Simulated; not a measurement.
# YCo2Si2: relaxation and properties, part 2 of 3

The task, for YCo2Si2: relax cell and atoms and compute bands, density of states and charges.

DFT PBE, scalar-relativistic, plane waves, PAW. Earlier steps stand in the parts before.

### Step 3. Relaxing cell and atoms

File input.yaml:

```yaml
crystal:
  lattice:
    - [-1.9269277554, 1.9269277554, 4.8556813244]
    - [1.9269277554, -1.9269277554, 4.8556813244]
    - [1.9269277554, 1.9269277554, -4.8556813244]
  atoms:
    - { symbol: "Y", position: [0.0, 0.0, 0.0] }
    - { symbol: Co, position: [0.75, 0.25, 0.5] }
    - { symbol: Co, position: [0.25, 0.75, 0.5] }
    - { symbol: Si, position: [0.62950376, 0.62950376, 0.0] }
    - { symbol: Si, position: [0.37049624, 0.37049624, 0.0] }
basis:
  ecutwfc: 420
kpoints:
  mp_grid: { grid: [14, 14, 14] }
hamiltonian:
  xc: pbe
scf:
  occupations: { method: gaussian, width: 0.1 }
output:
  forces: true
  stress: true
  eigenvalues: true
relax:
  adjacent_minimum: "off"
  f_tol: 0.005
  max_steps: 80
  cell: { stress_tol: 0.05 }
```

The program printed:

```text
basis.fft_grid_basis auto: the FFT boxes are laid along the combinations [[1, 0, 1], [0, 1, 1], [0, 0, 1]] of the cell's own vectors, 3.854, 3.854 and 5.568 Å long. The dense box has 27×27×40 points. Along the cell's own vectors, as sized, it would have 40×40×40, 2.19 times as many. Of the 16 symmetry operations that the crystal satisfies within crystal.symmetry.tolerance (time reversal apart; of a slab, those that keep its plane) the dense box along the cell's own vectors carries 16, and the one as laid loses 12 of those. basis.fft_grid_basis: typed keeps the cell's own vectors: state it where this run's energies or levels are differenced outside the engine with another run's, or held beside a run that keeps those vectors.
Engine: dft, x86_64-unknown-linux-gnu
Pseudopotentials: kind: paw
Pseudopotential: Y, paw, valence charge 11, recommended cutoff 420 eV (normal), Y.paw
Pseudopotential: Co, paw, valence charge 17, recommended cutoff 420 eV (normal), Co.paw
Pseudopotential: Si, paw, valence charge 4, recommended cutoff 420 eV (normal), Si.paw
Functional definition: PBE
  parameter kappa = 0.804
  parameter beta = 0.06672455060314922
  exchange = pbe_x(kappa = kappa, mu = beta*pi^2/3)
  correlation = pbe_c(beta = beta)
Crystal: 5 atoms, lattice volume = 72.118 Å³
Basis set: ecut = 420 eV, 1413 PW (Γ), FFT grids on a1+a3, a2+a3, a3, exchange–correlation on 54×54×80 points (8 copies of the dense FFT grid, shifted against one another)
Bands: 32, of which v1, the nominal top of the filled ones, is band 27 counted from 1 (26 counted from 0)
Symmetry: 16 space group operations
Space group: I4/mmm (ITA 139), of the structure as read, at distance tolerance 4.2e-5 Å
k-points: 244 of 2744
Non-local potential: Y, projectors of the file, l = 0: 3, l = 1: 2, l = 2: 2, l = 3: 1
Non-local potential: Co, projectors of the file, l = 0: 3, l = 1: 2, l = 2: 3, l = 3: 1
Non-local potential: Si, projectors of the file, l = 0: 2, l = 1: 2, l = 2: 2
PAW form: soft (Blöchl's): semilocal exchange-correlation on the pseudo side does not see the compensation charge
PAW one-centre angular grid: Y, 590 points (default); XC on 64 Gauss nodes
PAW one-centre angular grid: Co, 590 points (default); XC on 64 Gauss nodes
PAW one-centre angular grid: Si, 110 points (default); XC on 64 Gauss nodes
Initial density: superposition of atomic densities (neutral atoms: chi_scale 0, normalization atom), corrected by the library's trained network
Initial wavefunctions: pseudopotential atomic-orbital guess
Functional: x = pbe(κ = 0.804, μ = 0.2195149727645171), c = pbe(β = 0.06672455060314922)
SCF iter   1: F=—  HF=-15376.747386 eV  |F-HF|=—  |Δ(HF+E_count)|=         —  Δρ=3.60e-3  dr2=8.54e-3  ethr=1.77e-3  ⟨swp⟩=5.6  Hψ=31381  notcnv=0
preconditioner: auto → Kerker (q_TF=auto, 2.592 Å⁻¹)  [metal: Δε(μ)=0.010 eV  Ē_g=8.825 eV  σ=0.100 eV  W_gap=0.06  n_scr=24 (ndim 8)  ℏωp=25.9 eV  f_vac=0.000  D(μ)=2.82/eV (n_scr^D=32)]
SCF iter   2: F=—  HF=-15376.746835 eV  |F-HF|=—  |Δ(HF+E_count)|=   5.51e-4  Δρ=1.68e-3  dr2=3.56e-3  ethr=1.61e-5  ⟨swp⟩=2.0  Hψ=10646  notcnv=0  defer=1
SCF iter   3: F=—  HF=-15376.746313 eV  |F-HF|=—  |Δ(HF+E_count)|=   5.21e-4  Δρ=5.05e-4  dr2=3.35e-4  ethr=6.72e-6  ⟨swp⟩=1.3  Hψ=7852  notcnv=0  defer=1
SCF iter   4: F=—  HF=-15376.746236 eV  |F-HF|=—  |Δ(HF+E_count)|=   7.78e-5  Δρ=2.01e-4  dr2=5.78e-5  ethr=6.33e-7  ⟨swp⟩=2.0  Hψ=10859  notcnv=0  defer=1
SCF iter   5: F=—  HF=-15376.746237 eV  |F-HF|=—  |Δ(HF+E_count)|=   1.86e-6  Δρ=9.77e-5  dr2=5.67e-6  ethr=1.09e-7  ⟨swp⟩=2.2  Hψ=10610  notcnv=0  defer=1
SCF iter   6: F=—  HF=-15376.746237 eV  |F-HF|=—  |Δ(HF+E_count)|=   3.61e-7  Δρ=2.17e-5  dr2=2.82e-7  ethr=1.07e-8  ⟨swp⟩=2.3  Hψ=10155  notcnv=0  defer=1
SCF iter   7: F=-15376.746237 eV  HF=-15376.746237 eV  |F-HF|=6.18e-9  |Δ(HF+E_count)|=   5.00e-9  Δρ=5.37e-6  dr2=1.37e-8  ethr=1.89e-10  ⟨swp⟩=6.3  Hψ=30873  notcnv=0
SCF 1 converged in 7 iterations: F = -15376.746237 eV  dr2 = 1.37e-8
relax step   1: F+E_penalty+E_count = -15376.74623704 eV  Δ(F+E_penalty+E_count) = +0.000e0 eV  max|allowed force component| = 2.476e-1 eV/Å  Δτ_max = 0.0000 Å  P = +2.995 GPa  Ω = 72.118 Å³  (7 SCF iters, dr2 threshold 1.00e-7 eV, accepted)
Crystal: 5 atoms, lattice volume = 73.197 Å³
Basis set: ecut = 420 eV, 1453 PW (Γ), FFT grids on a1+a3, a2+a3, a3, exchange–correlation on 54×54×80 points (8 copies of the dense FFT grid, shifted against one another)
Initial density: handed on by an earlier stage of this run
Initial wavefunctions: those handed on with the density
iter 1 solved again at ethr=1.77e-5 eV; its pass at ethr=3.10e-3 eV (dr2=9.37e-3 eV) is discarded
SCF iter   1: F=—  HF=-15376.758493 eV  |F-HF|=—  |Δ(HF+E_count)|=         —  Δρ=4.28e-3  dr2=1.02e-2  ethr=1.77e-5  ⟨swp⟩=1.0  Hψ=37366  notcnv=0
preconditioner: auto → Kerker (q_TF=auto, 2.585 Å⁻¹)  [metal: Δε(μ)=0.006 eV  Ē_g=8.774 eV  σ=0.100 eV  W_gap=0.04  n_scr=24 (ndim 8)  ℏωp=25.7 eV  f_vac=0.000  D(μ)=2.87/eV (n_scr^D=32)]
SCF iter   2: F=—  HF=-15376.757637 eV  |F-HF|=—  |Δ(HF+E_count)|=   8.56e-4  Δρ=1.00e-3  dr2=6.98e-4  ethr=1.77e-5  ⟨swp⟩=1.1  Hψ=7824  notcnv=0
SCF iter   3: F=—  HF=-15376.757561 eV  |F-HF|=—  |Δ(HF+E_count)|=   7.55e-5  Δρ=2.46e-4  dr2=3.40e-5  ethr=1.32e-6  ⟨swp⟩=1.2  Hψ=7887  notcnv=0
SCF iter   4: F=—  HF=-15376.757583 eV  |F-HF|=—  |Δ(HF+E_count)|=   2.22e-5  Δρ=1.44e-4  dr2=1.13e-5  ethr=6.41e-8  ⟨swp⟩=2.0  Hψ=10868  notcnv=0
iter 5 did not close the SCF: its close was put off for the readings that it lacked (scf_convergence_deferred on its scf_iter line)
SCF iter   5: F=-15376.757583 eV  HF=-15376.757583 eV  |F-HF|=7.60e-8  |Δ(HF+E_count)|=   4.75e-7  Δρ=2.31e-5  dr2=3.83e-7  ethr=2.13e-8  ⟨swp⟩=1.0  Hψ=7816  notcnv=0
SCF iter   6: F=-15376.757583 eV  HF=-15376.757583 eV  |F-HF|=4.44e-8  |Δ(HF+E_count)|=   4.68e-9  Δρ=9.63e-6  dr2=6.79e-8  ethr=7.23e-10  ⟨swp⟩=2.2  Hψ=27508  notcnv=0
SCF 2 converged in 6 iterations: F = -15376.757583 eV  dr2 = 6.79e-8
relax step   2: F+E_penalty+E_count = -15376.75758293 eV  Δ(F+E_penalty+E_count) = -1.135e-2 eV  max|allowed force component| = 1.700e-1 eV/Å  Δτ_max = 0.0003 Å  P = +0.611 GPa  Ω = 73.197 Å³  energy of the carried Pulay correction = -4.294e-4 eV  (6 SCF iters, dr2 threshold 5.00e-7 eV, accepted)
Crystal: 5 atoms, lattice volume = 73.404 Å³
iter 1 solved again at ethr=3.67e-7 eV; its pass at ethr=3.10e-3 eV (dr2=1.94e-4 eV) is discarded
SCF iter   1: F=—  HF=-15376.759212 eV  |F-HF|=—  |Δ(HF+E_count)|=         —  Δρ=4.55e-4  dr2=2.05e-4  ethr=3.67e-7  ⟨swp⟩=2.0  Hψ=36692  notcnv=0
preconditioner: auto → Kerker (q_TF=auto, 2.584 Å⁻¹)  [metal: Δε(μ)=0.004 eV  Ē_g=8.755 eV  σ=0.100 eV  W_gap=0.02  n_scr=24 (ndim 8)  ℏωp=25.6 eV  f_vac=0.000  D(μ)=2.90/eV (n_scr^D=32)]
SCF iter   2: F=—  HF=-15376.759186 eV  |F-HF|=—  |Δ(HF+E_count)|=   2.66e-5  Δρ=2.49e-4  dr2=1.13e-4  ethr=3.67e-7  ⟨swp⟩=1.0  Hψ=7831  notcnv=0
SCF iter   3: F=—  HF=-15376.759164 eV  |F-HF|=—  |Δ(HF+E_count)|=   2.19e-5  Δρ=7.67e-5  dr2=1.19e-5  ethr=2.13e-7  ⟨swp⟩=2.0  Hψ=9173  notcnv=0
SCF iter   4: F=—  HF=-15376.759160 eV  |F-HF|=—  |Δ(HF+E_count)|=   3.31e-6  Δρ=2.26e-5  dr2=5.47e-7  ethr=2.24e-8  ⟨swp⟩=2.0  Hψ=11130  notcnv=0
iter 5 did not close the SCF: its close was put off for the readings that it lacked (scf_convergence_deferred on its scf_iter line)
SCF iter   5: F=-15376.759160 eV  HF=-15376.759160 eV  |F-HF|=1.16e-7  |Δ(HF+E_count)|=   7.41e-8  Δρ=1.86e-5  dr2=1.79e-7  ethr=1.03e-9  ⟨swp⟩=2.3  Hψ=11635  notcnv=0
SCF iter   6: F=-15376.759160 eV  HF=-15376.759160 eV  |F-HF|=1.90e-8  |Δ(HF+E_count)|=   1.58e-8  Δρ=8.73e-6  dr2=1.79e-8  ethr=3.38e-10  ⟨swp⟩=2.3  Hψ=25264  notcnv=0
SCF 3 converged in 6 iterations: F = -15376.759160 eV  dr2 = 1.79e-8
relax step   3: F+E_penalty+E_count = -15376.75916035 eV  Δ(F+E_penalty+E_count) = -1.577e-3 eV  max|allowed force component| = 6.975e-2 eV/Å  Δτ_max = 0.0052 Å  P = +0.048 GPa  Ω = 73.404 Å³  energy of the carried Pulay correction = -5.110e-4 eV  (6 SCF iters, dr2 threshold 5.00e-7 eV, accepted)
Crystal: 5 atoms, lattice volume = 73.396 Å³
iter 1 solved again at ethr=3.63e-7 eV; its pass at ethr=3.10e-3 eV (dr2=1.92e-4 eV) is discarded
SCF iter   1: F=—  HF=-15376.759562 eV  |F-HF|=—  |Δ(HF+E_count)|=         —  Δρ=3.96e-4  dr2=1.89e-4  ethr=3.63e-7  ⟨swp⟩=2.1  Hψ=36573  notcnv=0
preconditioner: auto → Kerker (q_TF=auto, 2.584 Å⁻¹)  [metal: Δε(μ)=0.002 eV  Ē_g=8.751 eV  σ=0.100 eV  W_gap=0.01  n_scr=24 (ndim 8)  ℏωp=25.6 eV  f_vac=0.000  D(μ)=2.93/eV (n_scr^D=32)]
SCF iter   2: F=—  HF=-15376.759554 eV  |F-HF|=—  |Δ(HF+E_count)|=   8.37e-6  Δρ=1.93e-4  dr2=6.23e-5  ethr=3.57e-7  ⟨swp⟩=1.0  Hψ=7808  notcnv=0
SCF iter   3: F=—  HF=-15376.759543 eV  |F-HF|=—  |Δ(HF+E_count)|=   1.14e-5  Δρ=8.18e-5  dr2=6.41e-6  ethr=1.18e-7  ⟨swp⟩=2.1  Hψ=9627  notcnv=0
iter 4 did not close the SCF: its close was put off for the readings that it lacked (scf_convergence_deferred on its scf_iter line)
SCF iter   4: F=-15376.759542 eV  HF=-15376.759542 eV  |F-HF|=1.12e-7  |Δ(HF+E_count)|=   8.27e-7  Δρ=2.36e-5  dr2=2.61e-7  ethr=1.21e-8  ⟨swp⟩=2.0  Hψ=9328  notcnv=0
iter 5 did not close the SCF: its close was put off for the readings that it lacked (scf_convergence_deferred on its scf_iter line)
SCF iter   5: F=-15376.759542 eV  HF=-15376.759542 eV  |F-HF|=2.17e-8  |Δ(HF+E_count)|=   4.09e-8  Δρ=1.26e-5  dr2=3.02e-8  ethr=4.92e-10  ⟨swp⟩=2.0  Hψ=14045  notcnv=0
SCF iter   6: F=-15376.759542 eV  HF=-15376.759542 eV  |F-HF|=6.91e-10  |Δ(HF+E_count)|=   6.68e-9  Δρ=2.36e-6  dr2=2.01e-9  ethr=5.69e-11  ⟨swp⟩=2.1  Hψ=24141  notcnv=0
SCF 4 converged in 6 iterations: F = -15376.759542 eV  dr2 = 2.01e-9
relax step   4: F+E_penalty+E_count = -15376.75954173 eV  Δ(F+E_penalty+E_count) = -3.814e-4 eV  max|allowed force component| = 4.328e-3 eV/Å  Δτ_max = 0.0039 Å  P = -0.032 GPa  Ω = 73.396 Å³  energy of the carried Pulay correction = -5.077e-4 eV  (6 SCF iters, dr2 threshold 3.04e-7 eV, accepted)
Crystal: 5 atoms, lattice volume = 73.376 Å³
iter 1 solved again at ethr=6.47e-9 eV; its pass at ethr=3.10e-3 eV (dr2=3.43e-6 eV) is discarded
SCF iter   1: F=—  HF=-15376.759548 eV  |F-HF|=—  |Δ(HF+E_count)|=         —  Δρ=7.57e-5  dr2=3.71e-6  ethr=6.47e-9  ⟨swp⟩=2.0  Hψ=36718  notcnv=0
preconditioner: auto → Kerker (q_TF=auto, 2.584 Å⁻¹)  [metal: Δε(μ)=0.001 eV  Ē_g=8.753 eV  σ=0.100 eV  W_gap=0.01  n_scr=24 (ndim 8)  ℏωp=25.6 eV  f_vac=0.000  D(μ)=2.93/eV (n_scr^D=32)]
SCF iter   2: F=—  HF=-15376.759556 eV  |F-HF|=—  |Δ(HF+E_count)|=   8.05e-6  Δρ=2.03e-5  dr2=4.20e-7  ethr=6.47e-9  ⟨swp⟩=1.0  Hψ=7809  notcnv=0
SCF iter   3: F=—  HF=-15376.759556 eV  |F-HF|=—  |Δ(HF+E_count)|=   7.84e-8  Δρ=1.14e-5  dr2=1.14e-7  ethr=7.92e-10  ⟨swp⟩=2.0  Hψ=11005  notcnv=0
iter 4 did not close the SCF: its close was put off for the readings that it lacked (scf_convergence_deferred on its scf_iter line)
SCF iter   4: F=-15376.759556 eV  HF=-15376.759556 eV  |F-HF|=4.21e-9  |Δ(HF+E_count)|=   1.31e-8  Δρ=3.71e-6  dr2=6.93e-9  ethr=2.16e-10  ⟨swp⟩=2.2  Hψ=9821  notcnv=0
iter 5 did not close the SCF: its close was put off for the readings that it lacked (scf_convergence_deferred on its scf_iter line)
SCF iter   5: F=-15376.759556 eV  HF=-15376.759556 eV  |F-HF|=1.26e-10  |Δ(HF+E_count)|=  7.86e-10  Δρ=7.44e-7  dr2=1.80e-10  ethr=1.31e-11  ⟨swp⟩=2.0  Hψ=9629  notcnv=0
SCF iter   6: F=-15376.759556 eV  HF=-15376.759556 eV  |F-HF|=7.28e-12  |Δ(HF+E_count)|=  2.18e-11  Δρ=1.83e-7  dr2=2.53e-11  ethr=1.00e-12  ⟨swp⟩=2.0  Hψ=22848  notcnv=0
SCF 5 converged in 6 iterations: F = -15376.759556 eV  dr2 = 2.53e-11
relax step   5: F+E_penalty+E_count = -15376.75955612 eV  Δ(F+E_penalty+E_count) = -1.439e-5 eV  max|allowed force component| = 6.559e-5 eV/Å  Δτ_max = 0.0003 Å  P = +0.000 GPa  Ω = 73.376 Å³  energy of the carried Pulay correction = -5.001e-4 eV  (6 SCF iters, dr2 threshold 1.21e-8 eV, accepted)
Initial wavefunctions: pseudopotential atomic-orbital guess (no wavefunctions were taken with the density)
iter 1 solved again at ethr=4.31e-7 eV; its pass at ethr=3.10e-3 eV (dr2=2.28e-4 eV) is discarded
SCF iter   1: F=—  HF=-15376.759792 eV  |F-HF|=—  |Δ(HF+E_count)|=         —  Δρ=3.53e-4  dr2=2.26e-6  ethr=4.31e-7  ⟨swp⟩=3.0  Hψ=50287  notcnv=0
preconditioner: auto → Kerker (q_TF=auto, 2.584 Å⁻¹)  [metal: Δε(μ)=0.002 eV  Ē_g=8.753 eV  σ=0.100 eV  W_gap=0.01  n_scr=24 (ndim 8)  ℏωp=25.6 eV  f_vac=0.000  D(μ)=2.93/eV (n_scr^D=32)]
SCF iter   2: F=—  HF=-15376.760013 eV  |F-HF|=—  |Δ(HF+E_count)|=   2.22e-4  Δρ=1.82e-4  dr2=9.88e-7  ethr=4.27e-9  ⟨swp⟩=2.0  Hψ=10626  notcnv=0
SCF iter   3: F=—  HF=-15376.760088 eV  |F-HF|=—  |Δ(HF+E_count)|=   7.48e-5  Δρ=1.27e-5  dr2=5.45e-8  ethr=1.86e-9  ⟨swp⟩=1.0  Hψ=8008  notcnv=0
SCF iter   4: F=—  HF=-15376.760088 eV  |F-HF|=—  |Δ(HF+E_count)|=   7.84e-9  Δρ=2.96e-6  dr2=1.09e-9  ethr=1.03e-10  ⟨swp⟩=2.0  Hψ=10197  notcnv=0
SCF iter   5: F=—  HF=-15376.760088 eV  |F-HF|=—  |Δ(HF+E_count)|=   8.01e-9  Δρ=1.75e-6  dr2=9.42e-10  ethr=2.05e-12  ⟨swp⟩=2.0  Hψ=14303  notcnv=0
SCF iter   6: F=-15376.760088 eV  HF=-15376.760088 eV  |F-HF|=3.64e-11  |Δ(HF+E_count)|=   4.21e-9  Δρ=2.56e-7  dr2=3.82e-11  ethr=1.00e-12  ⟨swp⟩=3.1  Hψ=27074  notcnv=0
SCF 6 converged in 6 iterations: F = -15376.760088 eV  dr2 = 3.82e-11
relax step   6: F+E_penalty+E_count = -15376.76008824 eV  Δ(F+E_penalty+E_count) = -5.321e-4 eV  max|allowed force component| = 5.630e-5 eV/Å  Δτ_max = 0.0000 Å  P = +0.013 GPa  Ω = 73.376 Å³  stress off target by 1.46e-2 GPa  SCF on the basis re-selected at this cell (its energy is not comparable with the rows above)  (6 SCF iters)
basis re-selected at this cell: Δ(F+E_penalty+E_count) = -5.321e-4 eV, ΔP = +0.013 GPa vs the last step (what re-selecting the basis moved, of the pressure what is left beyond the Pulay correction that the steps carried, after the strain that the cell walked since its last selection, with what the two solves' SCF thresholds leave and, on support functions, any second-order correction that the steps lacked; it is no measure of the basis error at this ecutwfc). This SCF's stress stands 1.46e-2 GPa from its target on what of the cell is left free (relax.cell.stress_tol is 5.00e-2 GPa) and its largest allowed force component is 5.63e-5 eV/Å (relax.f_tol is 5.00e-3 eV/Å): within both
SCF converged after 6 iterations
Free energy (F): -15376.760088 eV
Harris-Foulkes:  -15376.760088 eV  (|F-HF|=3.64e-11)
Internal energy: -15376.745445 eV  (E = F + TS)
E sigma→0 (E₀):  -15376.752767 eV
Entropy (-TS):   -0.014643 eV (-2.929 meV/atom)
Fermi energy:    13.752406 eV
--- Per-component energies (eV) ---
  E_band       = -658.737901
  E_kinetic    = 1306.463982
  E_local      = -8647.823140  (includes V_loc(G=0)·N_el)
  E_nonlocal   = 1008.529501
  E_hartree    = 3711.664194
  E_xc         = -607.685077
  E_vxc        = -710.997390  (∫ρ·V_xc dr)
  E_paw        = -6882.339568  (= ΣΔE_a)
  E_vpaw       = -1038.238683  (= ΣTr[D̂ρ^β])
  E_aug_tail   = 0.000162  (compensation charges beyond the density's cutoff)
  E_ewald      = -5265.555499
  E_smearing   = -0.014643  (= −TS)
  E_closure    = -0.000000  (closes the sum)
  Σ components = -15376.760088   (vs F -15376.760088, Δ=0.00e0)
--- Forces (eV/Å), atoms counted from 1 ---
  atom   1  Y      0.00000000    -0.00000000    -0.00000000
  atom   2  Co     0.00000000     0.00000000    -0.00000000
  atom   3  Co    -0.00000000     0.00000000     0.00000000
  atom   4  Si    -0.00000000     0.00000000     0.00005630
  atom   5  Si     0.00000000     0.00000000    -0.00005630
  max |Σ_I F_I| component: 2.43e-17 eV/Å
--- Stress (GPa, compression-positive) ---
        0.012206       0.000000       0.000000
        0.000000       0.012206      -0.000000
        0.000000      -0.000000       0.014629
  P = ⅓ Tr σ = 0.0130 GPa (0.130 kbar)
--- Band table (eV; the first three rows and the last of 244) ---
  k-point 0: bands = ["-81.0996", "-81.0892", "-44.4750", "-44.4750", "-44.4166", "-44.4166", "-44.2987", "-44.2864", "-28.3034", "-8.3544", "-8.3233", "-8.3233", "2.7470", "7.0279", "8.0131", "10.5573", "10.5573", "10.8434", "11.0618", "11.7601", "11.7601", "12.4511", "12.5940", "12.8762", "12.9722", "12.9722", "13.2581", "13.6134", "16.0887", "16.0887", "16.8851", "18.2208"]
  k-point 1: bands = ["-81.0993", "-81.0894", "-44.4753", "-44.4718", "-44.4198", "-44.4163", "-44.2984", "-44.2867", "-28.3025", "-8.3523", "-8.3337", "-8.3310", "2.8509", "7.0062", "8.1048", "10.3868", "10.5691", "10.9160", "11.0497", "11.4753", "11.8637", "12.4294", "12.5966", "12.8279", "12.8794", "12.9355", "13.2367", "13.7488", "15.3079", "16.2938", "17.4087", "18.5434"]
  k-point 2: bands = ["-81.0985", "-81.0901", "-44.4762", "-44.4630", "-44.4289", "-44.4155", "-44.2975", "-44.2875", "-28.2998", "-8.3614", "-8.3524", "-8.3464", "3.1469", "6.9575", "8.3418", "10.0291", "10.6068", "10.8164", "11.0311", "11.0661", "12.0532", "12.3923", "12.5600", "12.7099", "12.7379", "12.8385", "13.1890", "13.9187", "14.4863", "16.8382", "17.7945", "17.9952"]
  k-point 243: bands = ["-81.0995", "-81.0892", "-44.4750", "-44.4750", "-44.4166", "-44.4166", "-44.2987", "-44.2864", "-28.3029", "-8.3761", "-8.3230", "-8.3230", "4.2177", "4.2219", "9.1878", "10.4870", "10.4870", "10.8861", "11.2251", "11.4152", "11.5526", "11.5526", "12.9541", "13.4194", "13.4194", "13.6133", "13.8069", "14.6814", "16.6932", "16.8747", "16.8747", "17.6728"]
--- Relaxed structure (5 steps of the walk, 5 accepted, 1 SCFs on fresh bases) ---
  F+E_penalty+E_count = -15376.76008824 eV   max|allowed force component| = 5.630e-5 eV/Å   (the final SCF, on the basis selected at the relaxed cell)
  cell:  # Å, volume = 73.3765 Å³
    - [-1.937938023557854, 1.937938023557854, 4.884467200150606]
    - [1.937938023557854, -1.937938023557854, 4.884467200150606]
    - [1.937938023557854, 1.937938023557854, -4.884467200150606]
  atoms:
    - { symbol: Y, position: [-3.572564507600096e-20, -3.572564507600091e-20, 7.730369948679203e-35] }
    - { symbol: Co, position: [0.75, 0.25, 0.49999999999999994] }
    - { symbol: Co, position: [0.25, 0.75, 0.49999999999999994] }
    - { symbol: Si, position: [0.6285596562211756, 0.6285596562211756, -4.711533720183285e-35] }
    - { symbol: Si, position: [0.37144034377882446, 0.37144034377882446, -4.796431225117031e-35] }
```

Wall time 2.8 min (1 thread of an x86-64 CPU, shared host); peak memory 0.76 GiB.

Step by step:

```csv
step,energy from step 1 (eV/cell),largest force component (eV/Å),pressure (GPa),volume (Å³)
1,0.0000,0.2476,2.99,72.12
2,-0.0113,0.1700,0.61,73.20
3,-0.0129,0.0697,0.05,73.40
4,-0.0133,0.0043,-0.03,73.40
5,-0.0133,0.0001,0.00,73.38
6,-0.0139,0.0001,0.01,73.38
```

Step 1 is the start. Step 6 repeats the geometry before it on a plane-wave basis chosen anew for that cell, so its energy need not be comparable with the rows above.

Lengths and angles in the start's conventional setting:

|  | before | after | change |
| --- | --- | --- | --- |
| a (Å) | 3.854 | 3.876 | +0.6 % |
| b (Å) | 3.854 | 3.876 | +0.6 % |
| c (Å) | 9.711 | 9.769 | +0.6 % |
| volume (Å³/atom) | 14.42 | 14.68 | +1.7 % |
| shortest distance (Å) | 2.254 | 2.272 | +0.8 % |
| space group (0.01 Å) | I4/mmm | I4/mmm | same |

The run keeps the 16 symmetry operations of the start, so it could not have lowered the symmetry.

(Part 2 of 3 ends here.)
